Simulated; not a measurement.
**TaMo4: from a guess to a relaxed structure**

The task: take a trial cell of TaMo4 to zero force and stress.

Computed with an electronic-structure code (DFT PBE, scalar-relativistic, plane waves, PAW, unless a step's input says otherwise).

2 further runs of the same task are left out: 1 that didn't finish, 1 set aside as unsound or not needed.

## Step 1: Starting point

It takes space group Im-3m (No. 229, cubic). Conventional cell: a = 5.659 Å, b = 5.659 Å, c = 5.659 Å, α = 90.00°, β = 90.00°, γ = 90.00°. Ta (site symmetry m-3m) has 8 Mo at 2.45 Å as nearest neighbours. Mo (site symmetry -3m) has 2 Ta at 2.45 Å as nearest neighbours.

As a file:

```
Ta Mo
1.0
    -2.82965    2.82965    2.82965
     2.82965   -2.82965    2.82965
     2.82965    2.82965   -2.82965
Ta Mo
1 4
Cartesian
  0.0000 0.0000 0.0000
  1.4148 1.4148 -1.4148
  1.4148 -1.4148 1.4148
  -1.4148 1.4148 1.4148
  1.4148 1.4148 1.4148
```

The cell is invented: species swapped into a database cell of CrGa4 (Im-3m, No. 229), with Ta on the Cr sites and Mo on the Ga sites. Its size is a rough estimate.

## Step 2: A first look at the guess

input.yaml

```yaml
crystal:
  lattice:
    - [-2.8296484, 2.8296484, 2.8296484]
    - [2.8296484, -2.8296484, 2.8296484]
    - [2.8296484, 2.8296484, -2.8296484]
  atoms:
    - { symbol: Ta, position: [0.0, 0.0, 0.0] }
    - { symbol: Mo, position: [0.0, 0.0, 0.5] }
    - { symbol: Mo, position: [0.0, 0.5, 0.0] }
    - { symbol: Mo, position: [0.5, 0.0, 0.0] }
    - { symbol: Mo, position: [0.5, 0.5, 0.5] }
basis:
  ecutwfc: 420
kpoints:
  mp_grid: { grid: [4, 4, 4] }
hamiltonian:
  xc: pbe
scf:
  occupations: { method: gaussian, width: 0.1 }
  lower_state_search: "off"
output:
  forces: true
  stress: true
  eigenvalues: true
```

The run is started by

```console
$ dft run input.yaml --threads 1 --pin off --max-ram 2560MiB --backend cpu --events-out ev --progress --plain --runs-dir out
```

Standard output (excerpt; [...] marks lines left out):

```text
Warning: RAYON_NUM_THREADS=1 ignored (pool sized by the plan → 1); use --threads N
[...]
Pseudopotentials: kind: paw
Pseudopotential: Ta, paw, valence charge 13, recommended cutoff 420 eV (normal), Ta.paw
Pseudopotential: Mo, paw, valence charge 14, recommended cutoff 420 eV (normal), Mo.paw
Functional definition: PBE
[...]
Crystal: 5 atoms, lattice volume = 90.627 Å³
Basis set: ecut = 420 eV, 1745 PW (Γ), exchange–correlation on 72×72×72 points (8 copies of the dense FFT grid, shifted against one another)
Bands: 42, of which v1, the nominal top of the filled ones, is band 35 counted from 1 (34 counted from 0)
Symmetry: 48 space group operations
Space group: Im-3m (ITA 229), of the structure as read, at distance tolerance 4.5e-5 Å
[...]
SCF converged after 6 iterations
Free energy (F): -29747.594470 eV
[...]
E sigma→0 (E₀):  -29747.584676 eV
Entropy (-TS):   -0.019589 eV (-3.918 meV/atom)
Fermi energy:    17.560308 eV
[...]
--- Forces (eV/Å), atoms counted from 1 ---
  atom   1  Ta    -0.00000000     0.00000000     0.00000000
  atom   2  Mo     0.00000000     0.00000000    -0.00000000
  atom   3  Mo     0.00000000    -0.00000000     0.00000000
  atom   4  Mo     0.00000000    -0.00000000    -0.00000000
  atom   5  Mo     0.00000000     0.00000000     0.00000000
[...]
--- Stress (GPa, compression-positive) ---
       20.410000      -0.000000       0.000000
       -0.000000      20.410000       0.000000
       -0.000000       0.000000      20.410000
  P = ⅓ Tr σ = 20.4100 GPa (204.100 kbar)
--- Band table (eV; the first three rows and the last of 8) ---
[...]
```

Wall time 8.8 s (1 thread of Intel Xeon at 2.70GHz, shared host); peak memory 0.37 GiB.

The probe gives pressure 20.4 GPa, largest force 0.00 eV/Å, gap on this mesh none (metal). A guess like this is first relaxed loosely on the coarse mesh.

## Step 3: A loose first relaxation

input.yaml: that of step 2 with these lines changed.

```diff
@@ -24 +24,6 @@
   eigenvalues: true
+relax:
+  adjacent_minimum: "off"
+  f_tol: 0.04
+  max_steps: 70
+  cell: { stress_tol: 0.4 }
```

The run is started by

```console
$ dft run input.yaml --threads 1 --pin off --max-ram 2560MiB --backend cpu --events-out ev --progress --plain --runs-dir out
```

Standard output:

```text
Warning: RAYON_NUM_THREADS=1 ignored (pool sized by the plan → 1); use --threads N
Engine: dft, x86_64-unknown-linux-gnu
[... 4 set-up lines as earlier in the session ...]
  parameter kappa = 0.804
  parameter beta = 0.06672455060314922
  exchange = pbe_x(kappa = kappa, mu = beta*pi^2/3)
  correlation = pbe_c(beta = beta)
Crystal: 5 atoms, lattice volume = 90.627 Å³
Basis set: ecut = 420 eV, 1745 PW (Γ), exchange–correlation on 72×72×72 points (8 copies of the dense FFT grid, shifted against one another)
Bands: 42, of which v1, the nominal top of the filled ones, is band 35 counted from 1 (34 counted from 0)
[... 2 set-up lines as earlier in the session ...]
k-points: 8 of 64
Non-local potential: Ta, projectors of the file, l = 0: 3, l = 1: 2, l = 2: 2, l = 3: 1
Non-local potential: Mo, projectors of the file, l = 0: 3, l = 1: 2, l = 2: 2, l = 3: 1
PAW form: soft (Blöchl's): semilocal exchange-correlation on the pseudo side does not see the compensation charge
PAW one-centre angular grid: Ta, 590 points (default); XC on 64 Gauss nodes
PAW one-centre angular grid: Mo, 590 points (default); XC on 64 Gauss nodes
Initial density: superposition of atomic densities (neutral atoms: chi_scale 0, normalization atom), corrected by the library's trained network
Initial wavefunctions: pseudopotential atomic-orbital guess
Functional: x = pbe(κ = 0.804, μ = 0.2195149727645171), c = pbe(β = 0.06672455060314922)
SCF iter   1: F=—  HF=-29747.608487 eV  |F-HF|=—  |Δ(HF+E_count)|=         —  Δρ=1.01e-2  dr2=9.04e-2  ethr=1.77e-3  ⟨swp⟩=4.8  Hψ=1291  notcnv=0
preconditioner: auto → Resta (q_TF=auto, 2.607 Å⁻¹)  ε∞=32.7  [insulator: Δε(μ)=0.169 eV  Ē_g=3.732 eV  σ=0.100 eV  W_gap=0.74  n_scr=18 (ndim 8)  ℏωp=21.0 eV  f_vac=0.000  D(μ)=4.90/eV (n_scr^D=42)  ε∞_Penn≈32.7]
SCF iter   2: F=—  HF=-29747.596358 eV  |F-HF|=—  |Δ(HF+E_count)|=   1.21e-2  Δρ=5.19e-3  dr2=1.60e-2  ethr=1.31e-4  ⟨swp⟩=1.5  Hψ=405  notcnv=0
SCF iter   3: F=—  HF=-29747.594400 eV  |F-HF|=—  |Δ(HF+E_count)|=   1.96e-3  Δρ=9.87e-4  dr2=4.02e-4  ethr=2.31e-5  ⟨swp⟩=2.0  Hψ=403  notcnv=0
SCF iter   4: F=—  HF=-29747.594466 eV  |F-HF|=—  |Δ(HF+E_count)|=   6.62e-5  Δρ=1.34e-4  dr2=1.26e-5  ethr=5.83e-7  ⟨swp⟩=2.0  Hψ=396  notcnv=0
SCF iter   5: F=—  HF=-29747.594470 eV  |F-HF|=—  |Δ(HF+E_count)|=   3.87e-6  Δρ=2.39e-5  dr2=4.13e-7  ethr=1.83e-8  ⟨swp⟩=2.0  Hψ=434  notcnv=0
SCF iter   6: F=-29747.594470 eV  HF=-29747.594470 eV  |F-HF|=5.57e-9  |Δ(HF+E_count)|=   1.11e-7  Δρ=5.76e-6  dr2=4.34e-8  ethr=1.45e-10  ⟨swp⟩=7.8  Hψ=1251  notcnv=0
SCF 1 converged in 6 iterations: F = -29747.594470 eV  dr2 = 4.34e-8
relax step   1: F+E_penalty+E_count = -29747.59447015 eV  Δ(F+E_penalty+E_count) = +0.000e0 eV  max|allowed force component| = 1.504e-29 eV/Å  Δτ_max = 0.0000 Å  P = +20.410 GPa  Ω = 90.627 Å³  (6 SCF iters, dr2 threshold 1.00e-7 eV, accepted)
Crystal: 5 atoms, lattice volume = 104.538 Å³
Basis set: ecut = 420 eV, 2093 PW (Γ), exchange–correlation on 72×72×72 points (8 copies of the dense FFT grid, shifted against one another)
Initial density: handed on by an earlier stage of this run
Initial wavefunctions: those handed on with the density
iter 1 solved again at ethr=2.05e-3 eV; its pass at ethr=3.10e-3 eV (dr2=1.42e0 eV) is discarded
SCF iter   1: F=—  HF=-29748.380681 eV  |F-HF|=—  |Δ(HF+E_count)|=         —  Δρ=2.14e-2  dr2=1.41e0  ethr=2.05e-3  ⟨swp⟩=1.0  Hψ=1744  notcnv=0
preconditioner: auto → Resta (q_TF=auto, 2.546 Å⁻¹)  ε∞=40.7  [insulator: Δε(μ)=0.219 eV  Ē_g=3.105 eV  σ=0.100 eV  W_gap=0.80  n_scr=18 (ndim 8)  ℏωp=19.6 eV  f_vac=0.000  D(μ)=3.78/eV (n_scr^D=18)  ε∞_Penn≈40.7]
SCF iter   2: F=—  HF=-29748.180380 eV  |F-HF|=—  |Δ(HF+E_count)|=   2.00e-1  Δρ=7.81e-3  dr2=1.83e-1  ethr=2.04e-3  ⟨swp⟩=2.2  Hψ=449  notcnv=0
SCF iter   3: F=—  HF=-29748.153074 eV  |F-HF|=—  |Δ(HF+E_count)|=   2.73e-2  Δρ=2.05e-3  dr2=5.10e-3  ethr=2.65e-4  ⟨swp⟩=2.0  Hψ=422  notcnv=0
SCF iter   4: F=—  HF=-29748.152288 eV  |F-HF|=—  |Δ(HF+E_count)|=   7.86e-4  Δρ=8.25e-4  dr2=2.33e-3  ethr=7.39e-6  ⟨swp⟩=2.0  Hψ=478  notcnv=0  defer=1
SCF iter   5: F=—  HF=-29748.151957 eV  |F-HF|=—  |Δ(HF+E_count)|=   3.30e-4  Δρ=2.42e-4  dr2=1.21e-4  ethr=3.38e-6  ⟨swp⟩=2.0  Hψ=419  notcnv=0  defer=1
SCF iter   6: F=—  HF=-29748.151941 eV  |F-HF|=—  |Δ(HF+E_count)|=   1.65e-5  Δρ=8.49e-5  dr2=1.40e-5  ethr=1.75e-7  ⟨swp⟩=2.0  Hψ=413  notcnv=0  defer=1
SCF iter   7: F=-29748.151939 eV  HF=-29748.151939 eV  |F-HF|=2.41e-8  |Δ(HF+E_count)|=   1.68e-6  Δρ=1.14e-5  dr2=2.03e-7  ethr=7.25e-10  ⟨swp⟩=6.9  Hψ=1449  notcnv=0
SCF 2 converged in 7 iterations: F = -29748.151939 eV  dr2 = 2.03e-7
relax step   2: F+E_penalty+E_count = -29748.15193919 eV  Δ(F+E_penalty+E_count) = -5.575e-1 eV  max|allowed force component| = 6.716e-29 eV/Å  Δτ_max = 0.0000 Å  P = -4.605 GPa  Ω = 104.538 Å³  energy of the carried Pulay correction = -3.847e-3 eV  (7 SCF iters, dr2 threshold 5.00e-7 eV, accepted)
Crystal: 5 atoms, lattice volume = 101.666 Å³
Basis set: ecut = 420 eV, 1985 PW (Γ), exchange–correlation on 72×72×72 points (8 copies of the dense FFT grid, shifted against one another)
iter 1 solved again at ethr=9.15e-5 eV; its pass at ethr=3.10e-3 eV (dr2=6.32e-2 eV) is discarded
SCF iter   1: F=—  HF=-29748.209878 eV  |F-HF|=—  |Δ(HF+E_count)|=         —  Δρ=4.66e-3  dr2=6.24e-2  ethr=9.15e-5  ⟨swp⟩=1.0  Hψ=1470  notcnv=0
preconditioner: auto → Resta (q_TF=auto, 2.558 Å⁻¹)  ε∞=37.3  [insulator: Δε(μ)=0.113 eV  Ē_g=3.290 eV  σ=0.100 eV  W_gap=0.51  n_scr=18 (ndim 8)  ℏωp=19.8 eV  f_vac=0.000  D(μ)=4.86/eV (n_scr^D=42)  ε∞_Penn≈37.3]
SCF iter   2: F=—  HF=-29748.202708 eV  |F-HF|=—  |Δ(HF+E_count)|=   7.17e-3  Δρ=1.76e-3  dr2=8.82e-3  ethr=9.04e-5  ⟨swp⟩=2.0  Hψ=378  notcnv=0
SCF iter   3: F=—  HF=-29748.201545 eV  |F-HF|=—  |Δ(HF+E_count)|=   1.16e-3  Δρ=2.69e-4  dr2=8.42e-5  ethr=1.28e-5  ⟨swp⟩=2.0  Hψ=415  notcnv=0
SCF iter   4: F=—  HF=-29748.201553 eV  |F-HF|=—  |Δ(HF+E_count)|=   7.12e-6  Δρ=4.14e-5  dr2=1.69e-6  ethr=1.22e-7  ⟨swp⟩=2.0  Hψ=448  notcnv=0
iter 5 did not close the SCF: its close was put off for the readings that it lacked (scf_convergence_deferred on its scf_iter line)
SCF iter   5: F=-29748.201553 eV  HF=-29748.201553 eV  |F-HF|=6.73e-8  |Δ(HF+E_count)|=   2.92e-7  Δρ=1.17e-5  dr2=2.25e-7  ethr=2.46e-9  ⟨swp⟩=2.9  Hψ=627  notcnv=0
SCF iter   6: F=-29748.201553 eV  HF=-29748.201553 eV  |F-HF|=6.04e-10  |Δ(HF+E_count)|=   1.55e-8  Δρ=3.62e-6  dr2=1.66e-8  ethr=3.27e-10  ⟨swp⟩=3.5  Hψ=1188  notcnv=0
SCF 3 converged in 6 iterations: F = -29748.201553 eV  dr2 = 1.66e-8
relax step   3: F+E_penalty+E_count = -29748.20155288 eV  Δ(F+E_penalty+E_count) = -4.961e-2 eV  max|allowed force component| = 2.177e-29 eV/Å  Δτ_max = 0.0000 Å  P = -0.757 GPa  Ω = 101.666 Å³  energy of the carried Pulay correction = -3.099e-3 eV  (6 SCF iters, dr2 threshold 5.00e-7 eV, accepted)
Crystal: 5 atoms, lattice volume = 101.120 Å³
iter 1 solved again at ethr=3.16e-6 eV; its pass at ethr=3.10e-3 eV (dr2=2.18e-3 eV) is discarded
SCF iter   1: F=—  HF=-29748.203238 eV  |F-HF|=—  |Δ(HF+E_count)|=         —  Δρ=8.78e-4  dr2=2.21e-3  ethr=3.16e-6  ⟨swp⟩=2.4  Hψ=1414  notcnv=0
preconditioner: auto → Resta (q_TF=auto, 2.560 Å⁻¹)  ε∞=37.3  [insulator: Δε(μ)=0.167 eV  Ē_g=3.300 eV  σ=0.100 eV  W_gap=0.71  n_scr=18 (ndim 8)  ℏωp=19.9 eV  f_vac=0.000  D(μ)=4.37/eV (n_scr^D=42)  ε∞_Penn≈37.3]
SCF iter   2: F=—  HF=-29748.202976 eV  |F-HF|=—  |Δ(HF+E_count)|=   2.61e-4  Δρ=3.27e-4  dr2=3.06e-4  ethr=3.16e-6  ⟨swp⟩=2.0  Hψ=386  notcnv=0
SCF iter   3: F=—  HF=-29748.202929 eV  |F-HF|=—  |Δ(HF+E_count)|=   4.75e-5  Δρ=5.31e-5  dr2=3.53e-6  ethr=4.44e-7  ⟨swp⟩=2.0  Hψ=415  notcnv=0
iter 4 did not close the SCF: its close was put off for the readings that it lacked (scf_convergence_deferred on its scf_iter line)
SCF iter   4: F=-29748.202928 eV  HF=-29748.202928 eV  |F-HF|=1.68e-8  |Δ(HF+E_count)|=   2.82e-7  Δρ=9.13e-6  dr2=9.71e-8  ethr=5.11e-9  ⟨swp⟩=2.0  Hψ=447  notcnv=0
iter 5 did not close the SCF: its close was put off for the readings that it lacked (scf_convergence_deferred on its scf_iter line)
SCF iter   5: F=-29748.202928 eV  HF=-29748.202928 eV  |F-HF|=2.20e-9  |Δ(HF+E_count)|=   2.47e-9  Δρ=2.36e-6  dr2=9.40e-9  ethr=1.41e-10  ⟨swp⟩=2.5  Hψ=529  notcnv=0
SCF iter   6: F=-29748.202928 eV  HF=-29748.202928 eV  |F-HF|=1.27e-10  |Δ(HF+E_count)|=  8.00e-11  Δρ=7.93e-7  dr2=6.50e-10  ethr=1.36e-11  ⟨swp⟩=1.6  Hψ=827  notcnv=0
SCF 4 converged in 6 iterations: F = -29748.202928 eV  dr2 = 6.50e-10
relax step   4: F+E_penalty+E_count = -29748.20292838 eV  Δ(F+E_penalty+E_count) = -1.376e-3 eV  max|allowed force component| = 5.133e-29 eV/Å  Δτ_max = 0.0000 Å  P = +0.039 GPa  Ω = 101.120 Å³  energy of the carried Pulay correction = -2.953e-3 eV  (6 SCF iters, dr2 threshold 5.00e-7 eV, accepted)
Initial wavefunctions: pseudopotential atomic-orbital guess (no wavefunctions were taken with the density)
iter 1 solved again at ethr=3.46e-8 eV; its pass at ethr=3.10e-3 eV (dr2=2.39e-5 eV) is discarded
SCF iter   1: F=—  HF=-29748.205746 eV  |F-HF|=—  |Δ(HF+E_count)|=         —  Δρ=3.48e-4  dr2=7.48e-6  ethr=3.46e-8  ⟨swp⟩=3.8  Hψ=2178  notcnv=0
preconditioner: auto → Resta (q_TF=auto, 2.560 Å⁻¹)  ε∞=37.4  [insulator: Δε(μ)=0.178 eV  Ē_g=3.297 eV  σ=0.100 eV  W_gap=0.74  n_scr=18 (ndim 8)  ℏωp=19.9 eV  f_vac=0.000  D(μ)=4.29/eV (n_scr^D=42)  ε∞_Penn≈37.4]
SCF iter   2: F=—  HF=-29748.205980 eV  |F-HF|=—  |Δ(HF+E_count)|=   2.34e-4  Δρ=1.79e-4  dr2=1.99e-6  ethr=1.08e-8  ⟨swp⟩=1.0  Hψ=336  notcnv=0
SCF iter   3: F=—  HF=-29748.206055 eV  |F-HF|=—  |Δ(HF+E_count)|=   7.50e-5  Δρ=4.19e-6  dr2=5.07e-9  ethr=2.89e-9  ⟨swp⟩=2.1  Hψ=539  notcnv=0
iter 4 did not close the SCF: its close was put off for the readings that it lacked (scf_convergence_deferred on its scf_iter line)
SCF iter   4: F=-29748.206055 eV  HF=-29748.206055 eV  |F-HF|=3.27e-11  |Δ(HF+E_count)|=   4.79e-9  Δρ=6.41e-7  dr2=2.00e-10  ethr=7.35e-12  ⟨swp⟩=2.1  Hψ=454  notcnv=0
iter 5 did not close the SCF: its close was put off for the readings that it lacked (scf_convergence_deferred on its scf_iter line)
SCF iter   5: F=-29748.206055 eV  HF=-29748.206055 eV  |F-HF|=7.28e-12  |Δ(HF+E_count)|=  6.55e-11  Δρ=1.37e-7  dr2=1.31e-11  ethr=1.00e-12  ⟨swp⟩=1.1  Hψ=338  notcnv=0
SCF iter   6: F=-29748.206055 eV  HF=-29748.206055 eV  |F-HF|=1.46e-11  |Δ(HF+E_count)|=  7.28e-12  Δρ=2.30e-8  dr2=4.95e-13  ethr=1.00e-12  ⟨swp⟩=1.2  Hψ=712  notcnv=0
SCF 5 converged in 6 iterations: F = -29748.206055 eV  dr2 = 4.95e-13
relax step   5: F+E_penalty+E_count = -29748.20605504 eV  Δ(F+E_penalty+E_count) = -3.127e-3 eV  max|allowed force component| = 1.433e-28 eV/Å  Δτ_max = 0.0000 Å  P = +0.048 GPa  Ω = 101.120 Å³  stress off target by 4.78e-2 GPa  SCF on the basis re-selected at this cell (its energy is not comparable with the rows above)  (6 SCF iters)
basis re-selected at this cell: Δ(F+E_penalty+E_count) = -3.127e-3 eV, ΔP = +0.009 GPa vs the last step (what re-selecting the basis moved, of the pressure what is left beyond the Pulay correction that the steps carried, after the strain that the cell walked since its last selection, with what the two solves' SCF thresholds leave and, on support functions, any second-order correction that the steps lacked; it is no measure of the basis error at this ecutwfc). This SCF's stress stands 4.78e-2 GPa from its target on what of the cell is left free (relax.cell.stress_tol is 4.00e-1 GPa) and its largest allowed force component is 1.43e-28 eV/Å (relax.f_tol is 4.00e-2 eV/Å): within both
SCF converged after 6 iterations
Free energy (F): -29748.206055 eV
Harris-Foulkes:  -29748.206055 eV  (|F-HF|=1.46e-11)
Internal energy: -29748.184585 eV  (E = F + TS)
E sigma→0 (E₀):  -29748.195320 eV
Entropy (-TS):   -0.021470 eV (-4.294 meV/atom)
Fermi energy:    15.319281 eV
--- Per-component energies (eV) ---
  E_band       = -660.155912
  E_kinetic    = 2126.322115
  E_local      = -5207.608782  (includes V_loc(G=0)·N_el)
  E_nonlocal   = 597.634645
  E_hartree    = 1813.793716
  E_xc         = -945.610290
  E_vxc        = -1110.851172  (∫ρ·V_xc dr)
  E_paw        = -21205.266719  (= ΣΔE_a)
  E_vpaw       = -693.240472  (= ΣTr[D̂ρ^β])
  E_aug_tail   = 0.000320  (compensation charges beyond the density's cutoff)
  E_ewald      = -6927.449590
  E_smearing   = -0.021470  (= −TS)
  E_closure    = 0.000000  (closes the sum)
  Σ components = -29748.206055   (vs F -29748.206055, Δ=0.00e0)
--- Forces (eV/Å), atoms counted from 1 ---
  atom   1  Ta    -0.00000000     0.00000000     0.00000000
  atom   2  Mo     0.00000000    -0.00000000    -0.00000000
  atom   3  Mo     0.00000000    -0.00000000     0.00000000
  atom   4  Mo     0.00000000    -0.00000000     0.00000000
  atom   5  Mo     0.00000000    -0.00000000     0.00000000
  max |Σ_I F_I| component: 3.57e-28 eV/Å
--- Stress (GPa, compression-positive) ---
        0.047838      -0.000000       0.000000
        0.000000       0.047838       0.000000
       -0.000000       0.000000       0.047838
  P = ⅓ Tr σ = 0.0478 GPa (0.478 kbar)
--- Band table (eV; the first three rows and the last of 8) ---
  k-point 0: bands = ["-51.5354", "-45.4258", "-45.3387", "-45.3387", "-45.3387", "-20.2689", "-20.2689", "-20.2689", "-19.6917", "-19.6917", "-19.6917", "-19.3198", "-19.3198", "-19.3198", "-19.1792", "-19.1762", "-19.1762", "-17.6233", "-17.6233", "-17.6233", "9.1069", "10.6395", "10.6395", "11.3697", "11.3697", "11.3697", "11.7203", "12.5607", "12.5607", "14.6829", "14.6829", "14.6829", "16.1954", "16.1954", "16.1954", "17.4567", "17.4567", "17.4567", "19.0174", "19.0174", "19.0174", "19.2849"]
  k-point 1: bands = ["-51.5342", "-45.4147", "-45.3530", "-45.3389", "-45.3389", "-20.2440", "-20.0992", "-20.0276", "-19.6646", "-19.6593", "-19.6163", "-19.3825", "-19.3627", "-19.3048", "-19.2641", "-19.2518", "-19.1920", "-17.9228", "-17.7486", "-17.6245", "9.7979", "11.0917", "11.2082", "11.6239", "11.7362", "12.1893", "12.2994", "12.9058", "12.9694", "14.3764", "14.5998", "15.1900", "15.1960", "15.7451", "15.9942", "16.4521", "16.4872", "16.8694", "17.1267", "17.3528", "17.4110", "17.4611"]
  k-point 2: bands = ["-51.5330", "-45.3888", "-45.3821", "-45.3391", "-45.3391", "-20.2185", "-19.8304", "-19.7165", "-19.5915", "-19.5131", "-19.5110", "-19.4812", "-19.4677", "-19.4387", "-19.4296", "-19.2488", "-19.2259", "-18.3102", "-17.8764", "-17.6256", "10.5462", "11.7715", "12.1196", "12.2157", "12.4211", "13.0776", "13.1639", "13.5028", "13.8330", "14.3707", "14.4793", "14.4851", "14.5353", "14.7780", "14.9778", "15.0548", "15.5712", "16.3445", "16.5060", "16.5993", "16.6159", "16.6161"]
  k-point 7: bands = ["-51.5307", "-45.3884", "-45.3884", "-45.3884", "-45.2900", "-19.7925", "-19.7552", "-19.7552", "-19.6640", "-19.6640", "-19.6640", "-19.2352", "-19.2352", "-19.2352", "-19.2173", "-19.2173", "-19.2173", "-18.3383", "-18.3383", "-18.3383", "12.4684", "12.4684", "12.4684", "13.0049", "13.0049", "13.0049", "13.2252", "13.2252", "13.2252", "13.7898", "13.7898", "14.2227", "15.6306", "15.6306", "15.6306", "15.8183", "15.8183", "15.8183", "16.1472", "16.1472", "16.1472", "17.1211"]
--- Relaxed structure (4 steps of the walk, 4 accepted, 1 SCFs on fresh bases) ---
  F+E_penalty+E_count = -29748.20605504 eV   max|allowed force component| = 1.433e-28 eV/Å   (the final SCF, on the basis selected at the relaxed cell)
  cell:  # Å, volume = 101.1196 Å³
    - [-2.934889587833412, 2.934889587833412, 2.934889587833412]
    - [2.934889587833412, -2.934889587833412, 2.934889587833412]
    - [2.934889587833412, 2.934889587833412, -2.934889587833412]
  atoms:
    - { symbol: Ta, position: [-5.6718764788244475e-36, -9.996682293928171e-36, -1.8929887748076653e-35] }
    - { symbol: Mo, position: [0.0, 0.0, 0.49999999999999994] }
    - { symbol: Mo, position: [0.0, 0.49999999999999994, 0.0] }
    - { symbol: Mo, position: [0.49999999999999994, 0.0, 0.0] }
    - { symbol: Mo, position: [0.49999999999999994, 0.49999999999999994, 0.49999999999999994] }
```

It took 20 s on 1 thread of Intel Xeon at 2.70GHz, shared host; peak memory 0.4 GiB.

The steps of the relaxation:

```
step  energy from step 1 (eV/cell)  largest force component (eV/Å)  pressure (GPa)  volume (Å³)
   1                        0.0000                          0.0000           20.41        90.63
   2                       -0.5575                          0.0000           -4.60       104.54
   3                       -0.6071                          0.0000           -0.76       101.67
   4                       -0.6085                          0.0000            0.04       101.12
   5                       -0.6116                          0.0000            0.05       101.12
```

Step 1 is the start. Step 5 repeats the geometry before it on a plane-wave basis chosen anew for that cell, so its energy need not be comparable with the rows above.

Lengths and angles in the start's conventional setting:

|  | before | after | change |
| --- | --- | --- | --- |
| a (Å) | 5.659 | 5.870 | +3.7 % |
| b (Å) | 5.659 | 5.870 | +3.7 % |
| c (Å) | 5.659 | 5.870 | +3.7 % |
| volume (Å³/atom) | 18.13 | 20.22 | +11.6 % |
| shortest distance (Å) | 2.451 | 2.542 | +3.7 % |
| space group (0.01 Å) | Im-3m | Im-3m | same |

The run keeps the 48 symmetry operations of the start, so it could not have lowered the symmetry.

[end of part 1 of 3]
